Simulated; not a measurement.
# NbRu: single points about a listed cell, part 2 of 2

A set of self-consistent runs on NbRu under random distortions, further strains and shifts, swapped elements, distortions that keep the symmetry, to map its energy surface near the listed cell.

DFT PBE, scalar-relativistic, plane waves, PAW.

### 7 One element swapped, cell strained: Nb → Pd

input.yaml

```yaml
crystal:
  lattice:
    - [2.9230696594, 0.0, 0.0]
    - [0.0, 2.9230696594, 0.0]
    - [0.0, 0.0, 2.9230696594]
  atoms:
    - { symbol: Pd, position: [0.0, 0.0, 0.0] }
    - { symbol: Ru, position: [0.5, 0.5, 0.5] }
basis:
  ecutwfc: 420
kpoints:
  mp_grid: { grid: [14, 14, 14] }
hamiltonian:
  xc: pbe
scf:
  occupations: { method: gaussian, width: 0.1 }
output:
  forces: true
  stress: true
  eigenvalues: true
  write_density: true
  write_potential: true
  elf: true
  volumetric_format: npy
```

Started as:

```console
> dft run input.yaml --threads 1 --pin off --max-ram 1331MiB --backend cpu --events-out ev --progress --plain --runs-dir out
```

The log of the run, cut to the lines that bear on the results:

```text
Warning: RAYON_NUM_THREADS=1 ignored (pool sized by the plan → 1); use --threads N
[...]
Pseudopotentials: kind: paw
Pseudopotential: Pd, paw, valence charge 18, recommended cutoff 420 eV (normal), Pd.paw
Pseudopotential: Ru, paw, valence charge 16, recommended cutoff 420 eV (normal), Ru.paw
Functional definition: PBE
[...]
Crystal: 2 atoms, lattice volume = 24.976 Å³
Basis set: ecut = 420 eV, 461 PW (Γ), exchange–correlation on 40×40×40 points (8 copies of the dense FFT grid, shifted against one another)
Bands: 21, of which v1, the nominal top of the filled ones, is band 17 counted from 1 (16 counted from 0)
Symmetry: 48 space group operations
Space group: Pm-3m (ITA 221), of the structure as read, at distance tolerance 2.9e-5 Å
k-points: 120 of 2744
[...]
SCF iter   1: F=—  HF=-12849.850559 eV  |F-HF|=—  |Δ(HF+E_count)|=         —  Δρ=7.74e-3  dr2=7.00e-3  ethr=1.77e-3  ⟨swp⟩=5.2  Hψ=10957  notcnv=0
[...]
SCF iter   6: F=-12849.849110 eV  HF=-12849.849110 eV  |F-HF|=4.18e-11  |Δ(HF+E_count)|=   1.28e-9  Δρ=2.36e-6  dr2=3.56e-10  ethr=8.14e-11  ⟨swp⟩=5.5  Hψ=15183  notcnv=0
[...]
SCF converged after 6 iterations
Free energy (F): -12849.849110 eV
[...]
E sigma→0 (E₀):  -12849.843793 eV
Entropy (-TS):   -0.010635 eV (-5.317 meV/atom)
Fermi energy:    25.449500 eV
[...]
--- Forces (eV/Å), atoms counted from 1 ---
  atom   1  Pd    -0.00000000    -0.00000000    -0.00000000
  atom   2  Ru     0.00000000     0.00000000     0.00000000
[...]
--- Stress (GPa, compression-positive) ---
       56.503570       0.000000       0.000000
        0.000000      56.503570       0.000000
        0.000000       0.000000      56.503570
  P = ⅓ Tr σ = 56.5036 GPa (565.036 kbar)
--- Band table (eV; the first three rows and the last of 120) ---
  k-point 0: bands = ["-59.7135", "-47.2322", "-25.4287", "-25.4287", "-25.4287", "-17.1392", "-17.1392", "-17.1392", "16.8503", "18.2572", "18.2572", "21.5974", "21.5974", "21.5974", "24.7092", "24.7092", "26.8577", "26.8577", "26.8577", "35.3703", "35.3703"]
[...]
```

It took 8.5 s on 1 thread of an x86-64 CPU, shared host; peak memory 0.35 GiB.

Density in a lattice plane of the grid's cell (edges 2.92 and 2.92 Å, at 0.000 of the third edge), which holds Pd.

Ten even steps from '0' (0.27 e/Å³) to '9' (13.98 e/Å³):
```
998753100000000000135789
887642100000000000124678
665431000000000000013456
443210000000000000001234
221100000000000000000112
000000000000000000000000
000000000000000000000000
000000000000000000000000
000000000000000000000000
000000000000000000000000
000000000000000000000000
000000000000000000000000
000000000000000000000000
000000000000000000000000
221100000000000000000112
443210000000000000001234
665431000000000000013456
887642100000000000124678
998753100000000000135789
999864210000000001246899
```
Columns run along the first of these edges and rows up along the second, over one cell in 24 and 20 even steps from the bottom left corner. Atoms in the plane (fractional): Pd at (0.00, 0.00).

ELF in the same plane.

Values, 12 rows by 12 columns:
```
0.36 0.44 0.52 0.47 0.28 0.20 0.21 0.20 0.28 0.47 0.52 0.44
0.53 0.52 0.47 0.36 0.23 0.22 0.23 0.22 0.23 0.36 0.47 0.52
0.52 0.47 0.36 0.25 0.23 0.25 0.26 0.25 0.23 0.25 0.36 0.47
0.32 0.28 0.23 0.23 0.26 0.28 0.29 0.28 0.26 0.23 0.23 0.28
0.20 0.20 0.22 0.25 0.28 0.30 0.30 0.30 0.28 0.25 0.22 0.20
0.20 0.21 0.23 0.26 0.29 0.30 0.30 0.30 0.29 0.26 0.23 0.21
0.20 0.20 0.22 0.25 0.28 0.30 0.30 0.30 0.28 0.25 0.22 0.20
0.32 0.28 0.23 0.23 0.26 0.28 0.29 0.28 0.26 0.23 0.23 0.28
0.52 0.47 0.36 0.25 0.23 0.25 0.26 0.25 0.23 0.25 0.36 0.47
0.53 0.52 0.47 0.36 0.23 0.22 0.23 0.22 0.23 0.36 0.47 0.52
0.36 0.44 0.52 0.47 0.28 0.20 0.21 0.20 0.28 0.47 0.52 0.44
0.23 0.36 0.53 0.52 0.32 0.20 0.20 0.20 0.32 0.52 0.53 0.36
```
Columns run along the first of these edges and rows up along the second, over one cell in 12 and 12 even steps from the bottom left corner. Atoms in the plane (fractional): Pd at (0.00, 0.00).

Both are smooth fields of the valence electrons: close to the nuclei they are not physical.

### 8 A change within a subgroup

The change: strain xx, yy, zz, yz, xz, xy = -2.1, -2.1, -2.1, -1.0, -1.0, +1.0 %.

input.yaml

```yaml
crystal:
  lattice:
    - [3.11567136, 0.03184, -0.03184]
    - [0.03184, 3.11567136, -0.03184]
    - [-0.03184, -0.03184, 3.11567136]
  atoms:
    - { symbol: Nb, position: [0.0, 0.0, 0.0] }
    - { symbol: Ru, position: [0.5, 0.5, 0.5] }
basis:
  ecutwfc: 420
kpoints:
  mp_grid: { grid: [12, 12, 12] }
hamiltonian:
  xc: pbe
scf:
  occupations: { method: gaussian, width: 0.1 }
output:
  forces: true
  stress: true
  eigenvalues: true
```

Started as:

```console
> dft run input.yaml --threads 1 --pin off --max-ram 1331MiB --backend cpu --events-out ev --progress --plain --runs-dir out
```

The log of the run, cut to the lines that bear on the results:

```text
Warning: RAYON_NUM_THREADS=1 ignored (pool sized by the plan → 1); use --threads N
[...]
[... 4 set-up lines as earlier in the session ...]
[...]
Crystal: 2 atoms, lattice volume = 30.236 Å³
Basis set: ecut = 420 eV, 607 PW (Γ), exchange–correlation on 48×48×48 points (8 copies of the dense FFT grid, shifted against one another)
Bands: 19, of which v1, the nominal top of the filled ones, is band 15 counted from 1 (14 counted from 0)
Symmetry: 12 space group operations
Space group: R-3m (ITA 166), of the structure as read, at distance tolerance 3.1e-5 Å
k-points: 189 of 1728
[...]
SCF iter   1: F=—  HF=-10431.226080 eV  |F-HF|=—  |Δ(HF+E_count)|=         —  Δρ=4.08e-3  dr2=1.83e-3  ethr=1.77e-3  ⟨swp⟩=5.0  Hψ=14750  notcnv=0
[...]
SCF iter   6: F=-10431.226687 eV  HF=-10431.226687 eV  |F-HF|=8.73e-10  |Δ(HF+E_count)|=   2.67e-9  Δρ=3.44e-6  dr2=1.46e-9  ethr=5.40e-11  ⟨swp⟩=2.4  Hψ=12670  notcnv=0
[...]
SCF converged after 6 iterations
Free energy (F): -10431.226687 eV
[...]
E sigma→0 (E₀):  -10431.218628 eV
Entropy (-TS):   -0.016119 eV (-8.060 meV/atom)
Fermi energy:    22.156869 eV
[...]
--- Forces (eV/Å), atoms counted from 1 ---
  atom   1  Nb    -0.00000000    -0.00000000    -0.00000000
  atom   2  Ru     0.00000000    -0.00000000     0.00000000
[...]
--- Stress (GPa, compression-positive) ---
       14.625702      -1.744155       1.744155
       -1.744155      14.625702       1.744155
        1.744155       1.744155      14.625702
  P = ⅓ Tr σ = 14.6257 GPa (146.257 kbar)
--- Band table (eV; the first three rows and the last of 189) ---
  k-point 0: bands = ["-51.0477", "-33.3545", "-21.0485", "-21.0485", "-20.9981", "-9.2304", "-9.2304", "-9.2087", "14.3515", "15.9794", "15.9794", "19.5254", "19.5254", "19.9534", "23.0449", "23.0449", "25.5182", "25.9770", "25.9770"]
[...]
```

It took 10 s on 1 thread of an x86-64 CPU, shared host; peak memory 0.4 GiB.

### 9 Random moves and strain, cell strained

Against the listed cell: strain xx, yy, zz, yz, xz, xy = +0.2, -0.1, -0.7, -0.2, +0.0, +0.1 %; atoms moved by 0.10 Å root mean square, at most 0.10 Å.

input.yaml

```yaml
crystal:
  lattice:
    - [3.190368, 0.00455312, 0.00035024]
    - [0.00455312, 3.1819304, -0.00757792]
    - [0.00035024, -0.00757792, 3.16225328]
  atoms:
    - { symbol: Nb, position: [-0.0217116834, 0.0143027638, -0.017616206] }
    - { symbol: Ru, position: [0.5217116834, 0.4856972362, 0.517616206] }
basis:
  ecutwfc: 420
kpoints:
  mp_grid: { grid: [12, 12, 12] }
hamiltonian:
  xc: pbe
scf:
  occupations: { method: gaussian, width: 0.1 }
output:
  forces: true
  stress: true
  eigenvalues: true
  populations: true
```

Started as:

```console
> dft run input.yaml --threads 1 --pin off --max-ram 1331MiB --backend cpu --events-out ev --progress --plain --runs-dir out
```

The log of the run, cut to the lines that bear on the results:

```text
Warning: RAYON_NUM_THREADS=1 ignored (pool sized by the plan → 1); use --threads N
[...]
[... 4 set-up lines as earlier in the session ...]
[...]
Crystal: 2 atoms, lattice volume = 32.101 Å³
Basis set: ecut = 420 eV, 619 PW (Γ), exchange–correlation on 48×48×48 points (8 copies of the dense FFT grid, shifted against one another)
Bands: 19, of which v1, the nominal top of the filled ones, is band 15 counted from 1 (14 counted from 0)
[... 1 set-up line as earlier in the session ...]
Space group: P1 (ITA 1), of the structure as read, at distance tolerance 3.2e-5 Å
k-points: 868 of 1728 (time reversal used)
[...]
SCF converged after 7 iterations
Free energy (F): -10431.249015 eV
[...]
E sigma→0 (E₀):  -10431.241013 eV
Entropy (-TS):   -0.016004 eV (-8.002 meV/atom)
Fermi energy:    20.584944 eV
[...]
--- Forces (eV/Å), atoms counted from 1 ---
  atom   1  Nb     0.52936403    -0.33616010     0.39978814
  atom   2  Ru    -0.52938184     0.33617336    -0.39981207
[...]
--- Stress (GPa, compression-positive) ---
        1.658051      -0.862751       0.780657
       -0.862752       1.922170      -0.157540
        0.780657      -0.157540       0.921872
  P = ⅓ Tr σ = 1.5007 GPa (15.007 kbar)
--- Band table (eV; the first three rows and the last of 868) ---
  k-point 0: bands = ["-52.4588", "-34.8756", "-22.4628", "-22.4335", "-22.4169", "-10.7728", "-10.7653", "-10.7554", "13.1205", "14.9434", "14.9893", "18.2120", "18.3841", "18.4812", "21.3081", "21.4225", "23.8058", "23.8780", "24.1891"]
[...]
--- Löwdin populations: 2 sites ---
  site symbol       q [e]
     0     Nb     12.8728
     1     Ru     15.9694
  spilling = 0.005442 (of n_electrons = 29.000000)
```

Run time: 97 s. Hardware: 1 thread of an x86-64 CPU, shared host; peak memory 0.78 GiB.

Per atom:

```tsv
atom	Löwdin electrons
Nb1	12.87
Ru2	15.97
```

The Löwdin counts miss 0.16 of the 29 electrons, which the atomic orbitals do not span, so they are no charges.

### 10 All points side by side

The summary covers parts 1 to 2.

| step | case | energy (meV/atom) | pressure (GPa) | largest force (eV/Å) | gap on the mesh (eV) |
| --- | --- | --- | --- | --- | --- |
| 2 | random moves and strain, cell strained | +0.0 | -23.9 | 0.03 | 0.00 |
| 3 | a change within the space group | +20.6* | -24.9 | 0.00 | 0.00 |
| 5 | a distortion that keeps the symmetry | +39.4* | -25.6 | 0.00 | 0.00 |
| 7 | one element swapped, cell strained: Nb → Pd | n/a | 56.5 | 0.00 | 0.00 |
| 8 | a change within a subgroup | -166.7 | 14.6 | 0.00 | 0.00 |
| 9 | random moves and strain, cell strained | -177.9 | 1.5 | 0.74 | 0.00 |

Energies are counted from step 2, with the smearing taken to zero; a star marks another k mesh, which can shift energies by itself, so starred rows don't rank against the others. Other atoms or functionals have another zero of energy (n/a). A gap of 0.00 means none on the mesh at this level.

Among the distorted cells of the listed formula and level the largest force, 0.74 eV/Å, comes in step 9, shared by 2 atoms. The pressure is 14.6 GPa in the smallest cell and -25.6 GPa in the largest; between them shape and moved atoms count too. The distorted cells of the listed formula and level show no gap on the mesh.
